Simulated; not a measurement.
**C8H16: single points with varied inputs**

How do the results and run time of C8H16 respond when the settings are drawn wide?

Method: the settings change from run to run; program: unnamed code, Gaussian basis.

**1. The relaxed structure**

The structure was relaxed beforehand with PBE0-D4 in a triple-zeta def2 set.

SMILES `CC1(C)CCCCC1`, 24 atoms, charge 0, spin multiplicity 1.

Atoms are counted from 1 here; the program's logs count them from 0.

Bond lengths: C1–C2 1.527 Å, C1–H9 1.094 Å, C1–H10 1.091 Å, C1–H11 1.094 Å, C2–C3 1.524 Å, C2–C4 1.534 Å, C2–C8 1.534 Å, C3–H12 1.094 Å, C3–H13 1.094 Å, C3–H14 1.094 Å, C4–C5 1.522 Å, C4–H15 1.096 Å, C4–H16 1.098 Å, C5–C6 1.522 Å, C5–H17 1.094 Å, C5–H18 1.096 Å, C6–C7 1.522 Å, C6–H19 1.098 Å and more. Angles: C2–C1–H9 110.5°, C2–C1–H10 112.7°, C2–C1–H11 110.5°, H9–C1–H10 107.6°, H9–C1–H11 107.8°, H10–C1–H11 107.6°, C1–C2–C3 108.5°, C1–C2–C4 110.7°, C1–C2–C8 110.7°, C3–C2–C4 109.1°, C3–C2–C8 109.1°, C4–C2–C8 108.9°, C2–C3–H12 111.0°, C2–C3–H13 111.0°, C2–C3–H14 111.0°, H12–C3–H13 107.9°, H12–C3–H14 107.9°, H13–C3–H14 107.8° and more.

**2. LC-wPBE/ANO-RCC-VTZP**

Options: charge +1, multiplicity 2, high accuracy.

in.yaml reads:

```yaml
crystal:
  periodic: [false, false, false]
  atoms:
    - {symbol: C, position_ang: [0.335172, -1.170125, -1.421439]}
    - {symbol: C, position_ang: [0.358946, -0.772314, 0.053038]}
    - {symbol: C, position_ang: [0.987147, -1.909147, 0.849655]}
    - {symbol: C, position_ang: [-1.064257, -0.524730, 0.569757]}
    - {symbol: C, position_ang: [-1.719712, 0.718500, -0.015171]}
    - {symbol: C, position_ang: [-0.859368, 1.952952, 0.213541]}
    - {symbol: C, position_ang: [0.547691, 1.750684, -0.330195]}
    - {symbol: C, position_ang: [1.189720, 0.501338, 0.256587]}
    - {symbol: H, position_ang: [1.349569, -1.359517, -1.784227]}
    - {symbol: H, position_ang: [-0.103775, -0.400072, -2.057922]}
    - {symbol: H, position_ang: [-0.246180, -2.085881, -1.562527]}
    - {symbol: H, position_ang: [1.024924, -1.666883, 1.915628]}
    - {symbol: H, position_ang: [2.009425, -2.106465, 0.513406]}
    - {symbol: H, position_ang: [0.412829, -2.833324, 0.735182]}
    - {symbol: H, position_ang: [-1.679985, -1.409850, 0.374085]}
    - {symbol: H, position_ang: [-1.017822, -0.415835, 1.661107]}
    - {symbol: H, position_ang: [-2.709218, 0.857801, 0.430690]}
    - {symbol: H, position_ang: [-1.886547, 0.584443, -1.089974]}
    - {symbol: H, position_ang: [-0.801141, 2.153922, 1.291124]}
    - {symbol: H, position_ang: [-1.323177, 2.832467, -0.243008]}
    - {symbol: H, position_ang: [1.169291, 2.623402, -0.108168]}
    - {symbol: H, position_ang: [0.508914, 1.674931, -1.422790]}
    - {symbol: H, position_ang: [1.326873, 0.651516, 1.335334]}
    - {symbol: H, position_ang: [2.190691, 0.352184, -0.163722]}
basis:
  gaussian: {orbitals: ANO-RCC-VTZP}
total_charge: 1
magnetization: {spin_polarized: true, initial_magnetization: 1}
hamiltonian: {xc: {name: LC-wPBE}}
accuracy: high
output: {forces: true}
```

Launch:

```
$ dft run in.yaml --threads 5 --pin off --events-out ev --progress --plain --max-ram 66560MiB --backend cuda --devices 0, --max-vram 37GiB
```

What it wrote (excerpt; [...] marks lines left out):

```text
Functional definition: LC-wPBE
  name "LC-wPBE"
  cite "Vydrov & Scuseria, J. Chem. Phys. 125, 234109 (2006) doi:10.1063/1.2409292"
  cite "Heyd & Scuseria, J. Chem. Phys. 120, 7274 (2004) doi:10.1063/1.1668634"
  cite "Ernzerhof & Perdew, J. Chem. Phys. 109, 3313 (1998) doi:10.1063/1.476928"
  cite "Perdew, Burke & Ernzerhof, Phys. Rev. Lett. 77, 3865 (1996) doi:10.1103/PhysRevLett.77.3865"
  parent pbe
[...]
8901 factors; integrals over basis functions are off by at most 2.8e-9 eV
1479 factors; integrals over basis functions are off by at most 1.9e-9 eV
[...]
mean field -8549.39827798 eV, -314.1845917254 hartree, gradient 5.9e-8 eV, S^2 0.755583; 6 other end points of the search recorded, 0 dependent functions left out
[...]
reference -8549.39827798 eV, -314.1845917254 hartree; 32, 31 occupied and 432, 433 virtual orbitals, 8901 factors
Total energy: -8549.39827798 eV, -314.1845917254 hartree
Relativity: scalar
Atom 0 at     0.335172    -1.170125    -1.421439 Å, force    -0.138495     0.335091     0.100683 eV/Å
Atom 1 at     0.358946    -0.772314     0.053038 Å, force     1.547811    -4.054406    -2.142881 eV/Å
Atom 2 at     0.987147    -1.909147     0.849655 Å, force    -0.137967     0.374398     0.233508 eV/Å
Atom 3 at    -1.064257    -0.524730     0.569757 Å, force    -1.969871     2.958316     1.422081 eV/Å
Atom 4 at    -1.719712     0.718500    -0.015171 Å, force     1.198779    -1.523743    -0.849328 eV/Å
[...]
Atom 8 at     1.349569    -1.359517    -1.784227 Å, force    -0.116054    -0.069190     0.087702 eV/Å
Atom 9 at    -0.103775    -0.400072    -2.057922 Å, force     0.049744    -0.091110     0.059601 eV/Å
Atom 10 at    -0.246180    -2.085881    -1.562527 Å, force     0.144409     0.049360     0.051516 eV/Å
Atom 11 at     1.024924    -1.666883     1.915628 Å, force     0.002004    -0.038533    -0.112030 eV/Å
Atom 12 at     2.009425    -2.106465     0.513406 Å, force    -0.152257    -0.027837    -0.053717 eV/Å
Atom 13 at     0.412829    -2.833324     0.735182 Å, force     0.104481     0.089052    -0.089402 eV/Å
Atom 14 at    -1.679985    -1.409850     0.374085 Å, force     0.583920    -0.377302    -0.475661 eV/Å
Atom 15 at    -1.017822    -0.415835     1.661107 Å, force     0.084404    -0.005657    -0.177103 eV/Å
Atom 16 at    -2.709218     0.857801     0.430690 Å, force    -0.008002     0.261296     0.321032 eV/Å
Atom 17 at    -1.886547     0.584443    -1.089974 Å, force    -0.089954    -0.034862     0.171130 eV/Å
Atom 18 at    -0.801141     2.153922     1.291124 Å, force    -0.024333     0.003377    -0.164166 eV/Å
Atom 19 at    -1.323177     2.832467    -0.243008 Å, force     0.083963    -0.167227     0.056494 eV/Å
Atom 20 at     1.169291     2.623402    -0.108168 Å, force    -0.116172     0.212038     0.336087 eV/Å
Atom 21 at     0.508914     1.674931    -1.422790 Å, force     0.121343     0.061331     0.141766 eV/Å
Atom 22 at     1.326873     0.651516     1.335334 Å, force    -0.089172    -0.084663    -0.152990 eV/Å
Atom 23 at     2.190691     0.352184    -0.163722 Å, force    -0.195978    -0.732311    -0.367289 eV/Å
Dipole moment:    -0.016237     0.053892     0.059684 e Å
```

Run time: 1.8 min. Hardware: 1 × H100 (card shared with other runs) with 5 threads of AMD EPYC 7R13, shared host; peak host memory 2.9 GiB.

Largest force 4.840 eV/Å, ⟨S²⟩ 0.756.

**3. PBE-QIDH/x2c-TZVPPall**

Options: unrestricted orbitals, density fitting with def2-universal-jkfit.

in.yaml, as its differences from that of step 2:

```diff
@@ -28,7 +28,4 @@
 basis:
-  gaussian: {orbitals: ANO-RCC-VTZP}
-total_charge: 1
-magnetization: {spin_polarized: true, initial_magnetization: 1}
-hamiltonian: {xc: {name: LC-wPBE}}
-accuracy: high
-output: {forces: true}
+  gaussian: {orbitals: x2c-TZVPPall, fitting: {mean_field: def2-universal-jkfit}}
+magnetization: {spin_polarized: true, initial_magnetization: 0}
+hamiltonian: {xc: {name: PBE-QIDH}}
```

Same command.

What it wrote (excerpt; [...] marks lines left out):

```text
Functional definition: PBE-QIDH
  name "PBE-QIDH"
  cite "Brémond, Sancho-García, Pérez-Jiménez & Adamo, J. Chem. Phys. 141, 031101 (2014) doi:10.1063/1.4890314"
  cite "Perdew, Burke & Ernzerhof, Phys. Rev. Lett. 77, 3865 (1996) doi:10.1103/PhysRevLett.77.3865"
[...]
888 factors; integrals over basis functions are off by at most 9.3e-1 eV
[...]
mean field -8538.65118683 eV, -313.7896434103 hartree, gradient 3.5e-6 eV, S^2 0.000000; 0 other end points of the search recorded, 0 dependent functions left out
8 core orbitals not correlated: weight in the atoms' cores, before any rotation towards them, 1.000 or more for the frozen orbitals, at most 0.000 for the correlated occupied ones
reference -8538.65120342 eV, -313.7896440199 hartree; 24, 24 occupied and 440, 440 virtual orbitals, 888 factors
second order -42.76093213 eV of doubles, -0.00000000 eV of singles
Total energy: -8552.90484746 eV, -314.3134557770 hartree
Relativity: scalar
```

Run time: 16 s. Hardware: 1 × H100 (card shared with other runs) with 5 threads of AMD EPYC 7R13, shared host; peak host memory 1.8 GiB.

⟨S²⟩ 0.000.

**4. revPBE0/def2-mTZVPP**

Set apart from the defaults: D3(BJ) with three-body dispersion, relativity set to none.

in.yaml, as its differences from that of step 3:

```diff
@@ -28,4 +28,4 @@
 basis:
-  gaussian: {orbitals: x2c-TZVPPall, fitting: {mean_field: def2-universal-jkfit}}
-magnetization: {spin_polarized: true, initial_magnetization: 0}
-hamiltonian: {xc: {name: PBE-QIDH}}
+  gaussian: {orbitals: def2-mTZVPP}
+hamiltonian: {xc: {name: revPBE0}, dispersion: d3bjatm, pseudopotentials: {relativity: none}}
+output: {forces: true}
```

Launch:

```
$ dft run in.yaml --threads 5 --pin off --events-out ev --progress --plain --max-ram 66560MiB --backend cpu
```

What it wrote (excerpt; [...] marks lines left out):

```text
Functional definition: revPBE0
  name "revPBE0"
  cite "Zhang & Yang, Phys. Rev. Lett. 80, 890 (1998) doi:10.1103/PhysRevLett.80.890"
  cite "Adamo & Barone, J. Chem. Phys. 110, 6158 (1999) doi:10.1063/1.478522"
  cite "Perdew, Burke & Ernzerhof, Phys. Rev. Lett. 77, 3865 (1996) doi:10.1103/PhysRevLett.77.3865"
[...]
2177 factors; integrals over basis functions are off by at most 1.2e-3 eV
[...]
mean field -8557.13402680 eV, -314.4688752512 hartree, gradient 2.1e-5 eV, S^2 0.000000; 0 other end points of the search recorded, 0 dependent functions left out
[...]
reference -8557.13406831 eV, -314.4688767765 hartree; 32, 32 occupied and 200, 200 virtual orbitals, 2177 factors
Total energy: -8558.54212148 eV, -314.5206217763 hartree
Atom 0 at     0.335172    -1.170125    -1.421439 Å, force    -0.004625    -0.025089    -0.115641 eV/Å
[...]
Atom 14 at    -1.679985    -1.409850     0.374085 Å, force    -0.004597    -0.003455    -0.006865 eV/Å
Atom 15 at    -1.017822    -0.415835     1.661107 Å, force     0.001082     0.012362    -0.001181 eV/Å
Atom 16 at    -2.709218     0.857801     0.430690 Å, force    -0.018121     0.002851     0.012113 eV/Å
Atom 17 at    -1.886547     0.584443    -1.089974 Å, force     0.004089    -0.001862    -0.005082 eV/Å
Atom 18 at    -0.801141     2.153922     1.291124 Å, force     0.003420    -0.005258     0.007355 eV/Å
Atom 19 at    -1.323177     2.832467    -0.243008 Å, force    -0.009684     0.017348    -0.012835 eV/Å
Atom 20 at     1.169291     2.623402    -0.108168 Å, force     0.012051     0.016589     0.007920 eV/Å
Atom 21 at     0.508914     1.674931    -1.422790 Å, force    -0.002363    -0.004796    -0.004197 eV/Å
Atom 22 at     1.326873     0.651516     1.335334 Å, force    -0.010142     0.007262     0.000373 eV/Å
Atom 23 at     2.190691     0.352184    -0.163722 Å, force     0.003861     0.000418    -0.008029 eV/Å
Dipole moment:    -0.008104     0.019018     0.003979 e Å
```

It took 11 s on 5 threads of AMD EPYC 7R13, shared host.

Largest force 0.148 eV/Å, dipole 0.10 D.

**5. wB97M-V/aug-cc-pVTZ**

Options: charge -1, multiplicity 2, atoms shaken by 0.08 Å, relativity set to scalar, high accuracy.

in.yaml reads:

```yaml
crystal:
  periodic: [false, false, false]
  atoms:
    - {symbol: C, position_ang: [0.336134, -1.211062, -1.514625]}
    - {symbol: C, position_ang: [0.224822, -0.784005, -0.032884]}
    - {symbol: C, position_ang: [0.990852, -1.916330, 0.855853]}
    - {symbol: C, position_ang: [-1.006773, -0.412566, 0.622193]}
    - {symbol: C, position_ang: [-1.846041, 0.639155, -0.037844]}
    - {symbol: C, position_ang: [-0.839684, 2.015884, 0.212663]}
    - {symbol: C, position_ang: [0.540712, 1.627385, -0.345822]}
    - {symbol: C, position_ang: [1.252269, 0.530537, 0.153318]}
    - {symbol: H, position_ang: [1.365130, -1.298925, -1.804675]}
    - {symbol: H, position_ang: [-0.098070, -0.334220, -2.017931]}
    - {symbol: H, position_ang: [-0.335232, -2.170537, -1.602376]}
    - {symbol: H, position_ang: [0.955276, -1.604421, 1.969822]}
    - {symbol: H, position_ang: [1.987585, -2.017737, 0.556297]}
    - {symbol: H, position_ang: [0.399898, -2.826663, 0.672164]}
    - {symbol: H, position_ang: [-1.725246, -1.362089, 0.414957]}
    - {symbol: H, position_ang: [-0.971791, -0.302053, 1.606391]}
    - {symbol: H, position_ang: [-2.669354, 0.964869, 0.373874]}
    - {symbol: H, position_ang: [-1.796862, 0.567689, -0.971074]}
    - {symbol: H, position_ang: [-0.808040, 2.222382, 1.311378]}
    - {symbol: H, position_ang: [-1.254507, 2.903922, -0.179141]}
    - {symbol: H, position_ang: [1.176137, 2.663133, -0.157821]}
    - {symbol: H, position_ang: [0.437642, 1.609298, -1.423872]}
    - {symbol: H, position_ang: [1.334352, 0.705181, 1.354336]}
    - {symbol: H, position_ang: [2.194898, 0.390663, -0.197310]}
basis:
  gaussian: {orbitals: aug-cc-pVTZ}
total_charge: -1
magnetization: {spin_polarized: true, initial_magnetization: 1}
hamiltonian: {xc: {name: wB97M-V}, pseudopotentials: {relativity: scalar}}
accuracy: high
output: {forces: true}
```

Launch:

```
$ dft run in.yaml --threads 5 --pin off --events-out ev --progress --plain --max-ram 66560MiB --backend cuda --devices 0, --max-vram 37GiB
```

What it wrote:

```text
Functional definition: wB97M-V
  name "wB97M-V"
  cite "Mardirossian & Head-Gordon, J. Chem. Phys. 144, 214110 (2016) doi:10.1063/1.4952647"
  cite "Becke, J. Chem. Phys. 107, 8554 (1997) doi:10.1063/1.475007"
  cite "Vydrov & Van Voorhis, J. Chem. Phys. 133, 244103 (2010) doi:10.1063/1.3521275"
  # Of w^i u^j: cxij and so on, Table III.
  parameter omega = 0.3/bohr
  parameter cx = 0.15
  parameter cx01 = 1.007
  parameter cx10 = 0.259
  parameter css00 = 0.443
  parameter css04 = -1.437
  parameter css10 = -4.535
  parameter css20 = -3.390
  parameter css43 = 4.278
  parameter cos00 = 1.000
  parameter cos10 = 1.358
  parameter cos20 = 2.924
  parameter cos21 = -8.812
  parameter cos60 = -1.390
  parameter cos61 = 9.142
  parameter b = 6.0
  parameter c = 0.01
  gx(w, u) = 1 - cx + cx01*u + cx10*w
  gss(w, u) = css00 + css04*u^4 + css10*w + css20*w^2 + css43*w^4*u^3
  gos(w, u) = cos00 + cos10*w + (cos20 + cos21*u)*w^2 + (cos60 + cos61*u)*w^6
  exchange = spin_sum(e_x_unif_sr(omega)*gx(b97_w, b97_u_x)) + cx*exact_x_sr(omega) + exact_x_lr(omega)
  correlation = spin_sum(e_c_pw_mod_same_spin*gss(b97_w, b97_u_same))
      + integral(e_c_pw_mod_opposite_spin*gos(b97_w_opposite, b97_u_opposite)) + vv10(b, c)
10655 factors; integrals over basis functions are off by at most 4.9e-9 eV
1151 factors; integrals over basis functions are off by at most 2.3e-9 eV
mean field evaluation 1: about -8545.2405 eV, gradient 4.1e1 eV
mean field evaluation 2: about -8548.5288 eV, gradient 3.5e1 eV
mean field evaluation 4: about -8554.3856 eV, gradient 2.3e0 eV
mean field evaluation 8: about -8554.7058 eV, gradient 9.6e-1 eV
mean field evaluation 16: about -8554.7199 eV, gradient 2.3e-2 eV
mean field evaluation 32: about -8554.5588 eV, gradient 1.0e0 eV
mean field evaluation 64: about -8554.2871 eV, gradient 1.3e0 eV
mean field evaluation 96: about -8554.5910 eV, gradient 2.0e0 eV
mean field evaluation 128: about -8554.2037 eV, gradient 6.7e-1 eV
mean field -8554.71993408 eV, -314.3801589801 hartree, gradient 2.4e-8 eV, S^2 0.751017; 10 other end points of the search recorded, 0 dependent functions left out
the calculation of the forces begins
reference -8554.71993288 eV, -314.3801589360 hartree; 33, 32 occupied and 703, 704 virtual orbitals, 10655 factors
Total energy: -8554.71993288 eV, -314.3801589360 hartree
Relativity: scalar
Atom 0 at     0.336134    -1.211062    -1.514625 Å, force    -3.173333    -0.064499     1.526515 eV/Å
Atom 1 at     0.224822    -0.784005    -0.032884 Å, force     7.080531     0.001510     1.427283 eV/Å
Atom 2 at     0.990852    -1.916330     0.855853 Å, force    -3.384872     1.658296     0.782348 eV/Å
Atom 3 at    -1.006773    -0.412566     0.622193 Å, force    -5.412958    -3.898358    -4.823803 eV/Å
Atom 4 at    -1.846041     0.639155    -0.037844 Å, force     7.236064     3.643455     5.947417 eV/Å
Atom 5 at    -0.839684     2.015884     0.212663 Å, force    -0.613386    -3.409807     1.134180 eV/Å
Atom 6 at     0.540712     1.627385    -0.345822 Å, force    -0.236424     7.543661    -1.107034 eV/Å
Atom 7 at     1.252269     0.530537     0.153318 Å, force    -3.512527    -3.257617     5.383168 eV/Å
Atom 8 at     1.365130    -1.298925    -1.804675 Å, force     0.343816    -0.487497    -0.120669 eV/Å
Atom 9 at    -0.098070    -0.334220    -2.017931 Å, force    -0.031160    -0.789137    -0.748881 eV/Å
Atom 10 at    -0.335232    -2.170537    -1.602376 Å, force     1.445516     1.709942    -0.492250 eV/Å
Atom 11 at     0.955276    -1.604421     1.969822 Å, force     0.019178    -0.669434    -1.712440 eV/Å
Atom 12 at     1.987585    -2.017737     0.556297 Å, force     1.448920    -0.250378    -0.525045 eV/Å
Atom 13 at     0.399898    -2.826663     0.672164 Å, force     0.484292    -0.076969     0.457185 eV/Å
Atom 14 at    -1.725246    -1.362089     0.414957 Å, force     1.373800     1.178425     0.998022 eV/Å
Atom 15 at    -0.971791    -0.302053     1.606391 Å, force     0.593468     0.482729     4.185488 eV/Å
Atom 16 at    -2.669354     0.964869     0.373874 Å, force    -4.689863     0.620901     2.008054 eV/Å
Atom 17 at    -1.796862     0.567689    -0.971074 Å, force    -0.521592    -0.840725    -7.805968 eV/Å
Atom 18 at    -0.808040     2.222382     1.311378 Å, force     0.144415    -0.485353    -0.609873 eV/Å
Atom 19 at    -1.254507     2.903922    -0.179141 Å, force    -0.288356     0.878179    -1.057338 eV/Å
Atom 20 at     1.176137     2.663133    -0.157821 Å, force    -1.027415    -2.226998    -0.618952 eV/Å
Atom 21 at     0.437642     1.609298    -1.423872 Å, force     0.057293    -0.053769    -0.421264 eV/Å
Atom 22 at     1.334352     0.705181     1.354336 Å, force     0.027816    -0.660019    -2.527695 eV/Å
Atom 23 at     2.194898     0.390663    -0.197310 Å, force     2.636777    -0.546539    -1.278449 eV/Å
Dipole moment:    -0.066921    -0.171638    -0.034052 e Å
```

It took 7 min on 1 × H100 (card shared with other runs) with 5 threads of AMD EPYC 7R13, shared host; peak host memory 4.4 GiB.

Largest force 10.050 eV/Å, ⟨S²⟩ 0.751.

**6. PBE0-DH/6-31++G****

This run has finite nuclei.

in.yaml reads:

```yaml
crystal:
  periodic: [false, false, false]
  atoms:
    - {symbol: C, position_ang: [0.335172, -1.170125, -1.421439]}
    - {symbol: C, position_ang: [0.358946, -0.772314, 0.053038]}
    - {symbol: C, position_ang: [0.987147, -1.909147, 0.849655]}
    - {symbol: C, position_ang: [-1.064257, -0.524730, 0.569757]}
    - {symbol: C, position_ang: [-1.719712, 0.718500, -0.015171]}
    - {symbol: C, position_ang: [-0.859368, 1.952952, 0.213541]}
    - {symbol: C, position_ang: [0.547691, 1.750684, -0.330195]}
    - {symbol: C, position_ang: [1.189720, 0.501338, 0.256587]}
    - {symbol: H, position_ang: [1.349569, -1.359517, -1.784227]}
    - {symbol: H, position_ang: [-0.103775, -0.400072, -2.057922]}
    - {symbol: H, position_ang: [-0.246180, -2.085881, -1.562527]}
    - {symbol: H, position_ang: [1.024924, -1.666883, 1.915628]}
    - {symbol: H, position_ang: [2.009425, -2.106465, 0.513406]}
    - {symbol: H, position_ang: [0.412829, -2.833324, 0.735182]}
    - {symbol: H, position_ang: [-1.679985, -1.409850, 0.374085]}
    - {symbol: H, position_ang: [-1.017822, -0.415835, 1.661107]}
    - {symbol: H, position_ang: [-2.709218, 0.857801, 0.430690]}
    - {symbol: H, position_ang: [-1.886547, 0.584443, -1.089974]}
    - {symbol: H, position_ang: [-0.801141, 2.153922, 1.291124]}
    - {symbol: H, position_ang: [-1.323177, 2.832467, -0.243008]}
    - {symbol: H, position_ang: [1.169291, 2.623402, -0.108168]}
    - {symbol: H, position_ang: [0.508914, 1.674931, -1.422790]}
    - {symbol: H, position_ang: [1.326873, 0.651516, 1.335334]}
    - {symbol: H, position_ang: [2.190691, 0.352184, -0.163722]}
basis:
  gaussian: {orbitals: "6-31++G**", nuclear_model: gaussian}
hamiltonian: {xc: {name: PBE0-DH}}
```

Launch:

```
$ dft run in.yaml --threads 5 --pin off --events-out ev --progress --plain --max-ram 66560MiB --backend cpu
```

What it wrote (excerpt; [...] marks lines left out):

```text
Functional definition: PBE0-DH
  name "PBE0-DH"
  cite "Brémond & Adamo, J. Chem. Phys. 135, 024106 (2011) doi:10.1063/1.3604569"
  cite "Perdew, Burke & Ernzerhof, Phys. Rev. Lett. 77, 3865 (1996) doi:10.1103/PhysRevLett.77.3865"
[...]
2262 factors; integrals over basis functions are off by at most 1.3e-3 eV
[...]
mean field -8543.30051289 eV, -313.9605029916 hartree, gradient 7.7e-6 eV, S^2 0.000000; 0 other end points of the search recorded, 0 dependent functions left out
8 core orbitals not correlated: weight in the atoms' cores, before any rotation towards them, 1.000 or more for the frozen orbitals, at most 0.000 for the correlated occupied ones
reference -8543.30057391 eV, -313.9605052340 hartree; 24, 24 occupied and 216, 216 virtual orbitals, 2262 factors
second order -39.13921754 eV of doubles, -0.00000000 eV of singles
Total energy: -8548.19297610 eV, -314.1402976984 hartree
```

Wall time 17 s (5 threads of AMD EPYC 7R13, shared host).

[end of part 1 of 2]
